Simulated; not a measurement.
# As7O: a trial structure relaxed, part 2 of 3

The task: take a trial cell of As7O to zero force and stress.

DFT PBE, scalar-relativistic, plane waves, PAW.

### Step 3. Coarse relaxation

input.yaml

```yaml
crystal:
  lattice:
    - [0.0, 4.38477803, 4.38477803]
    - [4.38477803, 0.0, 4.38477803]
    - [4.38477803, 4.38477803, 0.0]
  atoms:
    - { symbol: As, position: [0.0, 0.0, 0.0] }
    - { symbol: As, position: [0.0, 0.5, 0.0] }
    - { symbol: As, position: [0.5, 0.0, 0.0] }
    - { symbol: As, position: [0.0, 0.5, 0.5] }
    - { symbol: As, position: [0.5, 0.0, 0.5] }
    - { symbol: As, position: [0.0, 0.0, 0.5] }
    - { symbol: As, position: [0.5, 0.5, 0.0] }
    - { symbol: O, position: [0.5, 0.5, 0.5] }
basis:
  ecutwfc: 420
kpoints:
  mp_grid: { grid: [4, 4, 4] }
hamiltonian:
  xc: pbe
scf:
  occupations: { method: gaussian, width: 0.1 }
  lower_state_search: "off"
output:
  forces: true
  stress: true
  eigenvalues: true
relax:
  adjacent_minimum: "off"
  f_tol: 0.04
  max_steps: 70
  cell: { stress_tol: 0.4 }
```

The run is started by

```
dft run input.yaml --threads 1 --pin off --max-ram 2048MiB --backend cpu --events-out ev --progress --plain --runs-dir out
```

The log of the run:

```text
Warning: RAYON_NUM_THREADS=1 ignored (pool sized by the plan → 1); use --threads N
Engine: dft, aarch64-unknown-linux-gnu
Pseudopotentials: kind: paw
Pseudopotential: As, paw, valence charge 15, recommended cutoff 420 eV (normal), As.paw
Pseudopotential: O, paw, valence charge 6, recommended cutoff 420 eV (normal), O.paw
Functional definition: PBE
  parameter kappa = 0.804
  parameter beta = 0.06672455060314922
  exchange = pbe_x(kappa = kappa, mu = beta*pi^2/3)
  correlation = pbe_c(beta = beta)
Crystal: 8 atoms, lattice volume = 168.606 Å³
Basis set: ecut = 420 eV, 3287 PW (Γ), exchange–correlation on 90×90×90 points (8 copies of the dense FFT grid, shifted against one another)
Bands: 67, of which v1, the nominal top of the filled ones, is band 56 counted from 1 (55 counted from 0)
Symmetry: 48 space group operations
Space group: Fm-3m (ITA 225), of the structure as read, at distance tolerance 5.5e-5 Å
k-points: 8 of 64
Non-local potential: As, projectors of the file, l = 0: 2, l = 1: 2, l = 2: 3, l = 3: 1
Non-local potential: O, projectors of the file, l = 0: 2, l = 1: 2, l = 2: 1
PAW form: soft (Blöchl's): semilocal exchange-correlation on the pseudo side does not see the compensation charge
PAW one-centre angular grid: As, 590 points (default); XC on 64 Gauss nodes
PAW one-centre angular grid: O, 110 points (default); XC on 64 Gauss nodes
Initial density: superposition of atomic densities (neutral atoms: chi_scale 0, normalization atom), corrected by the library's trained network
Initial wavefunctions: pseudopotential atomic-orbital guess
Functional: x = pbe(κ = 0.804, μ = 0.2195149727645171), c = pbe(β = 0.06672455060314922)
SCF iter   1: F=—  HF=-34552.043405 eV  |F-HF|=—  |Δ(HF+E_count)|=         —  Δρ=1.32e-2  dr2=5.35e-1  ethr=1.77e-3  ⟨swp⟩=6.2  Hψ=1822  notcnv=0
preconditioner: auto → Kerker (q_TF=auto, 2.545 Å⁻¹)  [metal: Δε(μ)=0.073 eV  Ē_g=7.820 eV  σ=0.100 eV  W_gap=0.37  n_scr=58 (ndim 8)  ℏωp=18.3 eV  f_vac=0.000  D(μ)=7.54/eV (n_scr^D=58)]
SCF iter   2: F=—  HF=-34552.016548 eV  |F-HF|=—  |Δ(HF+E_count)|=   2.69e-2  Δρ=6.31e-3  dr2=1.37e-1  ethr=4.82e-4  ⟨swp⟩=1.0  Hψ=624  notcnv=0
SCF iter   3: F=—  HF=-34552.007290 eV  |F-HF|=—  |Δ(HF+E_count)|=   9.26e-3  Δρ=1.16e-3  dr2=3.91e-3  ethr=1.23e-4  ⟨swp⟩=1.1  Hψ=507  notcnv=0
SCF iter   4: F=—  HF=-34552.006872 eV  |F-HF|=—  |Δ(HF+E_count)|=   4.18e-4  Δρ=2.90e-4  dr2=4.43e-4  ethr=3.52e-6  ⟨swp⟩=2.0  Hψ=857  notcnv=0
SCF iter   5: F=—  HF=-34552.006710 eV  |F-HF|=—  |Δ(HF+E_count)|=   1.63e-4  Δρ=2.30e-4  dr2=1.33e-4  ethr=3.99e-7  ⟨swp⟩=2.0  Hψ=826  notcnv=0
SCF iter   6: F=—  HF=-34552.006695 eV  |F-HF|=—  |Δ(HF+E_count)|=   1.43e-5  Δρ=4.96e-5  dr2=8.81e-6  ethr=1.19e-7  ⟨swp⟩=2.9  Hψ=964  notcnv=0
SCF iter   7: F=—  HF=-34552.006729 eV  |F-HF|=—  |Δ(HF+E_count)|=   3.41e-5  Δρ=2.64e-5  dr2=2.54e-6  ethr=7.93e-9  ⟨swp⟩=2.0  Hψ=594  notcnv=0
SCF iter   8: F=—  HF=-34552.006729 eV  |F-HF|=—  |Δ(HF+E_count)|=   2.05e-7  Δρ=1.19e-5  dr2=3.23e-7  ethr=2.29e-9  ⟨swp⟩=2.2  Hψ=900  notcnv=0
SCF iter   9: F=-34552.006729 eV  HF=-34552.006729 eV  |F-HF|=5.46e-9  |Δ(HF+E_count)|=   2.22e-8  Δρ=2.41e-6  dr2=1.04e-8  ethr=9.01e-11  ⟨swp⟩=8.0  Hψ=1941  notcnv=0
SCF 1 converged in 9 iterations: F = -34552.006729 eV  dr2 = 1.04e-8
relax step   1: F+E_penalty+E_count = -34552.00672915 eV  Δ(F+E_penalty+E_count) = +0.000e0 eV  max|allowed force component| = 2.943e-29 eV/Å  Δτ_max = 0.0000 Å  P = -10.317 GPa  Ω = 168.606 Å³  (9 SCF iters, dr2 threshold 1.00e-7 eV, accepted)
Crystal: 8 atoms, lattice volume = 145.130 Å³
Basis set: ecut = 420 eV, 2741 PW (Γ), exchange–correlation on 90×90×90 points (8 copies of the dense FFT grid, shifted against one another)
Initial density: handed on by an earlier stage of this run
Initial wavefunctions: those handed on with the density
iter 1 solved again at ethr=6.48e-4 eV; its pass at ethr=3.10e-3 eV (dr2=7.20e-1 eV) is discarded
SCF iter   1: F=—  HF=-34553.076113 eV  |F-HF|=—  |Δ(HF+E_count)|=         —  Δρ=1.61e-2  dr2=7.20e-1  ethr=6.48e-4  ⟨swp⟩=1.0  Hψ=2315  notcnv=0
preconditioner: auto → Kerker (q_TF=auto, 2.609 Å⁻¹)  [metal: Δε(μ)=0.073 eV  Ē_g=8.621 eV  σ=0.100 eV  W_gap=0.35  n_scr=50 (ndim 8)  ℏωp=19.7 eV  f_vac=0.000  D(μ)=9.06/eV (n_scr^D=88)]
SCF iter   2: F=—  HF=-34553.048559 eV  |F-HF|=—  |Δ(HF+E_count)|=   2.76e-2  Δρ=8.21e-3  dr2=2.11e-1  ethr=6.48e-4  ⟨swp⟩=1.0  Hψ=536  notcnv=0
SCF iter   3: F=—  HF=-34553.035096 eV  |F-HF|=—  |Δ(HF+E_count)|=   1.35e-2  Δρ=1.04e-3  dr2=5.65e-3  ethr=1.90e-4  ⟨swp⟩=1.0  Hψ=536  notcnv=0
SCF iter   4: F=—  HF=-34553.034281 eV  |F-HF|=—  |Δ(HF+E_count)|=   8.15e-4  Δρ=4.83e-4  dr2=6.86e-4  ethr=5.09e-6  ⟨swp⟩=2.0  Hψ=1001  notcnv=0
SCF iter   5: F=—  HF=-34553.034189 eV  |F-HF|=—  |Δ(HF+E_count)|=   9.17e-5  Δρ=3.25e-4  dr2=1.91e-4  ethr=6.18e-7  ⟨swp⟩=3.0  Hψ=995  notcnv=0
SCF iter   6: F=—  HF=-34553.034194 eV  |F-HF|=—  |Δ(HF+E_count)|=   4.73e-6  Δρ=2.86e-5  dr2=1.34e-6  ethr=1.72e-7  ⟨swp⟩=1.4  Hψ=533  notcnv=0
SCF iter   7: F=-34553.034194 eV  HF=-34553.034194 eV  |F-HF|=3.36e-8  |Δ(HF+E_count)|=   3.96e-7  Δρ=7.10e-6  dr2=9.76e-8  ethr=7.21e-10  ⟨swp⟩=5.5  Hψ=1898  notcnv=0
SCF 2 converged in 7 iterations: F = -34553.034194 eV  dr2 = 9.76e-8
relax step   2: F+E_penalty+E_count = -34553.03419443 eV  Δ(F+E_penalty+E_count) = -1.027e0 eV  max|allowed force component| = 1.314e-29 eV/Å  Δτ_max = 0.0000 Å  P = -2.184 GPa  Ω = 145.130 Å³  energy of the carried Pulay correction = +1.461e-2 eV  (7 SCF iters, dr2 threshold 8.00e-7 eV, accepted)
Crystal: 8 atoms, lattice volume = 139.907 Å³
Basis set: ecut = 420 eV, 2733 PW (Γ), exchange–correlation on 90×90×90 points (8 copies of the dense FFT grid, shifted against one another)
iter 1 solved again at ethr=3.59e-5 eV; its pass at ethr=3.10e-3 eV (dr2=3.98e-2 eV) is discarded
SCF iter   1: F=—  HF=-34553.063548 eV  |F-HF|=—  |Δ(HF+E_count)|=         —  Δρ=3.74e-3  dr2=4.00e-2  ethr=3.59e-5  ⟨swp⟩=1.2  Hψ=2241  notcnv=0
preconditioner: auto → Resta (q_TF=auto, 2.625 Å⁻¹)  ε∞=6.2  [insulator: Δε(μ)=0.107 eV  Ē_g=8.834 eV  σ=0.100 eV  W_gap=0.55  n_scr=50 (ndim 8)  ℏωp=20.1 eV  f_vac=0.000  D(μ)=6.14/eV (n_scr^D=58)  ε∞_Penn≈6.2]
SCF iter   2: F=—  HF=-34553.061425 eV  |F-HF|=—  |Δ(HF+E_count)|=   2.12e-3  Δρ=1.76e-3  dr2=9.76e-3  ethr=3.59e-5  ⟨swp⟩=1.0  Hψ=536  notcnv=0
SCF iter   3: F=—  HF=-34553.060692 eV  |F-HF|=—  |Δ(HF+E_count)|=   7.33e-4  Δρ=1.63e-4  dr2=7.63e-5  ethr=8.79e-6  ⟨swp⟩=1.0  Hψ=536  notcnv=0
SCF iter   4: F=—  HF=-34553.060701 eV  |F-HF|=—  |Δ(HF+E_count)|=   9.37e-6  Δρ=1.03e-4  dr2=1.47e-5  ethr=6.87e-8  ⟨swp⟩=2.0  Hψ=978  notcnv=0
SCF iter   5: F=—  HF=-34553.060703 eV  |F-HF|=—  |Δ(HF+E_count)|=   2.30e-6  Δρ=3.12e-5  dr2=1.66e-6  ethr=1.32e-8  ⟨swp⟩=3.0  Hψ=1059  notcnv=0
SCF iter   6: F=-34553.060703 eV  HF=-34553.060703 eV  |F-HF|=2.31e-9  |Δ(HF+E_count)|=   1.52e-7  Δρ=3.12e-6  dr2=1.30e-8  ethr=7.21e-10  ⟨swp⟩=4.1  Hψ=1551  notcnv=0
SCF 3 converged in 6 iterations: F = -34553.060703 eV  dr2 = 1.30e-8
relax step   3: F+E_penalty+E_count = -34553.06070342 eV  Δ(F+E_penalty+E_count) = -2.651e-2 eV  max|allowed force component| = 2.532e-29 eV/Å  Δτ_max = 0.0000 Å  P = +0.874 GPa  Ω = 139.907 Å³  energy of the carried Pulay correction = +1.817e-2 eV  (6 SCF iters, dr2 threshold 8.00e-7 eV, accepted)
Crystal: 8 atoms, lattice volume = 141.361 Å³
iter 1 solved again at ethr=2.77e-6 eV; its pass at ethr=3.10e-3 eV (dr2=3.07e-3 eV) is discarded
SCF iter   1: F=—  HF=-34553.063669 eV  |F-HF|=—  |Δ(HF+E_count)|=         —  Δρ=1.05e-3  dr2=3.20e-3  ethr=2.77e-6  ⟨swp⟩=2.4  Hψ=2073  notcnv=0
preconditioner: auto → Resta (q_TF=auto, 2.621 Å⁻¹)  ε∞=6.2  [insulator: Δε(μ)=0.136 eV  Ē_g=8.780 eV  σ=0.100 eV  W_gap=0.66  n_scr=50 (ndim 8)  ℏωp=20.0 eV  f_vac=0.000  D(μ)=5.03/eV (n_scr^D=50)  ε∞_Penn≈6.2]
SCF iter   2: F=—  HF=-34553.063490 eV  |F-HF|=—  |Δ(HF+E_count)|=   1.78e-4  Δρ=4.81e-4  dr2=7.62e-4  ethr=2.77e-6  ⟨swp⟩=1.0  Hψ=536  notcnv=0
SCF iter   3: F=—  HF=-34553.063463 eV  |F-HF|=—  |Δ(HF+E_count)|=   2.73e-5  Δρ=5.13e-5  dr2=5.13e-6  ethr=6.87e-7  ⟨swp⟩=1.0  Hψ=536  notcnv=0
SCF iter   4: F=—  HF=-34553.063461 eV  |F-HF|=—  |Δ(HF+E_count)|=   1.92e-6  Δρ=3.56e-5  dr2=1.81e-6  ethr=4.62e-9  ⟨swp⟩=2.0  Hψ=978  notcnv=0
iter 5 did not close the SCF: its close was put off for the readings that it lacked (scf_convergence_deferred on its scf_iter line)
SCF iter   5: F=-34553.063461 eV  HF=-34553.063461 eV  |F-HF|=1.23e-8  |Δ(HF+E_count)|=   1.18e-7  Δρ=9.08e-6  dr2=1.19e-7  ethr=1.63e-9  ⟨swp⟩=2.0  Hψ=690  notcnv=0
SCF iter   6: F=-34553.063461 eV  HF=-34553.063461 eV  |F-HF|=1.72e-9  |Δ(HF+E_count)|=   2.30e-8  Δρ=1.62e-6  dr2=3.91e-9  ethr=1.07e-10  ⟨swp⟩=2.0  Hψ=1380  notcnv=0
SCF 4 converged in 6 iterations: F = -34553.063461 eV  dr2 = 3.91e-9
relax step   4: F+E_penalty+E_count = -34553.06346124 eV  Δ(F+E_penalty+E_count) = -2.758e-3 eV  max|allowed force component| = 1.867e-29 eV/Å  Δτ_max = 0.0000 Å  P = -0.037 GPa  Ω = 141.361 Å³  energy of the carried Pulay correction = +1.717e-2 eV  (6 SCF iters, dr2 threshold 8.00e-7 eV, accepted)
Basis set: ecut = 420 eV, 2733 PW (Γ), exchange–correlation on 80×80×80 points (8 copies of the dense FFT grid, shifted against one another)
Initial wavefunctions: pseudopotential atomic-orbital guess (no wavefunctions were taken with the density)
iter 1 solved again at ethr=2.65e-8 eV; its pass at ethr=3.10e-3 eV (dr2=2.94e-5 eV) is discarded
SCF iter   1: F=—  HF=-34553.054493 eV  |F-HF|=—  |Δ(HF+E_count)|=         —  Δρ=3.43e-4  dr2=3.91e-5  ethr=2.65e-8  ⟨swp⟩=3.0  Hψ=3097  notcnv=0
preconditioner: auto → Resta (q_TF=auto, 2.621 Å⁻¹)  ε∞=6.2  [insulator: Δε(μ)=0.127 eV  Ē_g=8.778 eV  σ=0.100 eV  W_gap=0.63  n_scr=50 (ndim 8)  ℏωp=20.0 eV  f_vac=0.000  D(μ)=5.32/eV (n_scr^D=50)  ε∞_Penn≈6.2]
SCF iter   2: F=—  HF=-34553.054531 eV  |F-HF|=—  |Δ(HF+E_count)|=   3.80e-5  Δρ=1.72e-4  dr2=7.93e-6  ethr=2.65e-8  ⟨swp⟩=2.0  Hψ=969  notcnv=0
SCF iter   3: F=—  HF=-34553.054545 eV  |F-HF|=—  |Δ(HF+E_count)|=   1.46e-5  Δρ=4.20e-5  dr2=4.44e-7  ethr=7.15e-9  ⟨swp⟩=2.0  Hψ=690  notcnv=0
SCF iter   4: F=—  HF=-34553.054546 eV  |F-HF|=—  |Δ(HF+E_count)|=   8.43e-7  Δρ=9.17e-6  dr2=5.57e-8  ethr=4.00e-10  ⟨swp⟩=2.0  Hψ=978  notcnv=0
iter 5 did not close the SCF: its close was put off for the readings that it lacked (scf_convergence_deferred on its scf_iter line)
SCF iter   5: F=-34553.054546 eV  HF=-34553.054546 eV  |F-HF|=6.55e-10  |Δ(HF+E_count)|=   1.48e-9  Δρ=8.29e-7  dr2=1.15e-9  ethr=5.02e-11  ⟨swp⟩=2.0  Hψ=692  notcnv=0
SCF iter   6: F=-34553.054546 eV  HF=-34553.054546 eV  |F-HF|=1.46e-11  |Δ(HF+E_count)|=  7.28e-11  Δρ=1.48e-7  dr2=2.48e-11  ethr=1.04e-12  ⟨swp⟩=1.6  Hψ=1566  notcnv=0
SCF 5 converged in 6 iterations: F = -34553.054546 eV  dr2 = 2.48e-11
relax step   5: F+E_penalty+E_count = -34553.05454606 eV  Δ(F+E_penalty+E_count) = +8.915e-3 eV  max|allowed force component| = 1.855e-29 eV/Å  Δτ_max = 0.0000 Å  P = -0.121 GPa  Ω = 141.361 Å³  stress off target by 1.21e-1 GPa  SCF on the basis re-selected at this cell (its energy is not comparable with the rows above)  (6 SCF iters)
basis re-selected at this cell: Δ(F+E_penalty+E_count) = +8.915e-3 eV, ΔP = -0.084 GPa vs the last step (what re-selecting the basis moved, of the pressure what is left beyond the Pulay correction that the steps carried, after the strain that the cell walked since its last selection, with what the two solves' SCF thresholds leave and, on support functions, any second-order correction that the steps lacked; it is no measure of the basis error at this ecutwfc). The dense FFT grid was sized anew with the basis: this SCF ran on 40×40×40 points, the steps before it on 45×45×45, so part of this shift can come from that change (see relax.cell in the input reference). This SCF's stress stands 1.21e-1 GPa from its target on what of the cell is left free (relax.cell.stress_tol is 4.00e-1 GPa) and its largest allowed force component is 1.85e-29 eV/Å (relax.f_tol is 4.00e-2 eV/Å): within both
SCF converged after 6 iterations
Free energy (F): -34553.054546 eV
Harris-Foulkes:  -34553.054546 eV  (|F-HF|=1.46e-11)
Internal energy: -34553.028064 eV  (E = F + TS)
E sigma→0 (E₀):  -34553.041305 eV
Entropy (-TS):   -0.026482 eV (-3.310 meV/atom)
Fermi energy:    12.085291 eV
--- Per-component energies (eV) ---
  E_band       = -1472.122502
  E_kinetic    = 882.488019
  E_local      = -10590.725853  (includes V_loc(G=0)·N_el)
  E_nonlocal   = -4648.560374
  E_hartree    = 5964.045836
  E_xc         = -626.609430
  E_vxc        = -646.136537  (∫ρ·V_xc dr)
  E_paw        = -12994.959729  (= ΣΔE_a)
  E_vpaw       = 1602.718338  (= ΣTr[D̂ρ^β])
  E_aug_tail   = 0.002334  (compensation charges beyond the density's cutoff)
  E_ewald      = -12538.708868
  E_smearing   = -0.026482  (= −TS)
  E_closure    = 0.000000  (closes the sum)
  Σ components = -34553.054546   (vs F -34553.054546, Δ=0.00e0)
--- Forces (eV/Å), atoms counted from 1 ---
  atom   1  As    -0.00000000     0.00000000     0.00000000
  atom   2  As    -0.00000000     0.00000000     0.00000000
  atom   3  As    -0.00000000    -0.00000000    -0.00000000
  atom   4  As     0.00000000    -0.00000000    -0.00000000
  atom   5  As     0.00000000     0.00000000     0.00000000
  atom   6  As     0.00000000     0.00000000    -0.00000000
  atom   7  As     0.00000000    -0.00000000     0.00000000
  atom   8  O      0.00000000    -0.00000000    -0.00000000
  max |Σ_I F_I| component: 1.99e-29 eV/Å
--- Stress (GPa, compression-positive) ---
       -0.121156       0.000000       0.000000
        0.000000      -0.121156      -0.000000
        0.000000      -0.000000      -0.121156
  P = ⅓ Tr σ = -0.1212 GPa (-1.212 kbar)
--- Band table (eV; the first three rows and the last of 8) ---
  k-point 0: bands = ["-24.6432", "-24.6432", "-24.6432", "-24.6405", "-24.6405", "-24.3400", "-24.3400", "-24.3400", "-24.3398", "-24.3368", "-24.3368", "-24.3362", "-24.3362", "-24.3362", "-24.3233", "-24.3233", "-24.3233", "-24.3174", "-24.3166", "-24.3166", "-24.3114", "-24.3114", "-24.3114", "-24.3014", "-24.2859", "-24.2859", "-24.2859", "-24.2837", "-24.2837", "-24.2837", "-24.2792", "-24.2792", "-24.2667", "-24.2667", "-24.2667", "-4.5851", "-2.7327", "1.3297", "1.3297", "1.3297", "2.1666", "3.4346", "3.4346", "4.8885", "5.1837", "5.1837", "5.1837", "6.8383", "6.8383", "6.8383", "11.4212", "11.4212", "11.4212", "12.9757", "12.9757", "12.9757", "14.4531", "14.4531", "14.4531", "16.3328", "16.6046", "16.6046", "16.8731", "16.8731", "16.8731", "18.0071", "18.0071"]
  k-point 1: bands = ["-24.6426", "-24.6426", "-24.6425", "-24.6401", "-24.6401", "-24.3377", "-24.3374", "-24.3374", "-24.3370", "-24.3359", "-24.3359", "-24.3326", "-24.3326", "-24.3302", "-24.3256", "-24.3213", "-24.3213", "-24.3179", "-24.3179", "-24.3139", "-24.3127", "-24.3082", "-24.3082", "-24.3050", "-24.2915", "-24.2915", "-24.2893", "-24.2857", "-24.2832", "-24.2832", "-24.2811", "-24.2811", "-24.2718", "-24.2718", "-24.2693", "-4.4801", "-2.5338", "0.1163", "1.4201", "1.4201", "1.7714", "2.7014", "2.7014", "5.6369", "5.9657", "5.9657", "7.0428", "7.4748", "7.8530", "7.8530", "10.5038", "11.0485", "11.0485", "11.9550", "11.9550", "12.6645", "13.3382", "14.2488", "14.2488", "14.7268", "14.7268", "15.3925", "15.9715", "16.4935", "16.4935", "17.3944", "17.6300"]
  k-point 2: bands = ["-24.6422", "-24.6422", "-24.6418", "-24.6396", "-24.6396", "-24.3367", "-24.3367", "-24.3358", "-24.3358", "-24.3339", "-24.3335", "-24.3295", "-24.3223", "-24.3223", "-24.3212", "-24.3212", "-24.3176", "-24.3176", "-24.3172", "-24.3158", "-24.3157", "-24.3079", "-24.3079", "-24.3021", "-24.3018", "-24.2942", "-24.2942", "-24.2871", "-24.2871", "-24.2854", "-24.2811", "-24.2811", "-24.2782", "-24.2782", "-24.2720", "-4.3738", "-2.0703", "-1.0626", "1.5336", "1.7509", "1.7509", "1.9359", "1.9359", "6.7186", "7.1964", "7.1964", "7.2874", "8.1450", "8.1450", "10.4110", "10.5638", "11.1287", "11.1489", "11.1489", "11.2132", "11.7627", "11.7627", "12.1817", "12.1817", "14.1347", "14.2726", "14.2726", "14.7484", "16.2067", "16.2067", "17.3664", "17.3664"]
  k-point 7: bands = ["-24.6419", "-24.6419", "-24.6409", "-24.6397", "-24.6394", "-24.3353", "-24.3353", "-24.3319", "-24.3311", "-24.3296", "-24.3296", "-24.3294", "-24.3245", "-24.3245", "-24.3227", "-24.3197", "-24.3197", "-24.3193", "-24.3193", "-24.3076", "-24.3076", "-24.3065", "-24.3050", "-24.3003", "-24.3001", "-24.3001", "-24.2958", "-24.2927", "-24.2927", "-24.2885", "-24.2861", "-24.2824", "-24.2814", "-24.2814", "-24.2726", "-4.3311", "-1.1922", "-0.9040", "-0.9040", "0.6237", "2.5225", "2.5341", "2.5341", "7.3818", "8.0540", "8.0540", "8.6943", "8.7107", "9.1805", "9.1805", "9.2019", "10.5590", "10.9044", "10.9433", "10.9433", "12.3381", "12.4157", "12.4157", "12.7889", "12.7889", "12.8552", "13.2040", "13.4946", "14.8596", "15.4681", "15.4681", "15.8201"]
--- Relaxed structure (4 steps of the walk, 4 accepted, 1 SCFs on fresh bases) ---
  F+E_penalty+E_count = -34553.05454606 eV   max|allowed force component| = 1.855e-29 eV/Å   (the final SCF, on the basis selected at the relaxed cell)
  cell:  # Å, volume = 141.3610 Å³
    - [7.388289447698606e-34, 4.134597155485448, 4.134597155485448]
    - [4.134597155485448, 2.2419636944740594e-33, 4.134597155485448]
    - [4.134597155485448, 4.134597155485448, 1.8598107920068903e-33]
  atoms:
    - { symbol: As, position: [-3.4951168743835316e-35, 3.2420443905350263e-35, 2.0195756126224138e-35] }
    - { symbol: As, position: [0.0, 0.5, 0.0] }
    - { symbol: As, position: [0.5, 0.0, 0.0] }
    - { symbol: As, position: [0.0, 0.5, 0.5] }
    - { symbol: As, position: [0.5, 0.0, 0.5] }
    - { symbol: As, position: [1.1187510743766093e-34, 1.1187510743766093e-34, 0.5] }
    - { symbol: As, position: [0.5, 0.5, 0.0] }
    - { symbol: O, position: [0.5, 0.5, 0.5] }
```

It took 27 s on 1 thread of Arm Neoverse V2, shared host; peak memory 0.45 GiB.

Step by step:

| step | E - E(step 1) (eV/cell) | largest force component (eV/Å) | pressure (GPa) | volume (Å³) |
| --- | --- | --- | --- | --- |
| 1 | 0.0000 | 0.0000 | -10.32 | 168.61 |
| 2 | -1.0275 | 0.0000 | -2.18 | 145.13 |
| 3 | -1.0540 | 0.0000 | 0.87 | 139.91 |
| 4 | -1.0567 | 0.0000 | -0.04 | 141.36 |
| 5 | -1.0478 | 0.0000 | -0.12 | 141.36 |

Step 1 is the start. Step 5 repeats the geometry before it on a plane-wave basis chosen anew for that cell, so its energy need not be comparable with the rows above.

Lengths and angles in the start's conventional setting:

|  | before | after | change |
| --- | --- | --- | --- |
| a (Å) | 8.770 | 8.269 | -5.7 % |
| b (Å) | 8.770 | 8.269 | -5.7 % |
| c (Å) | 8.770 | 8.269 | -5.7 % |
| volume (Å³/atom) | 21.08 | 17.67 | -16.2 % |
| shortest distance (Å) | 3.101 | 2.924 | -5.7 % |
| space group (0.01 Å) | Fm-3m | Fm-3m | same |

Forces and stress were held to the start's 48 operations: a distortion of lower symmetry was not tested.

[end of part 2 of 3]
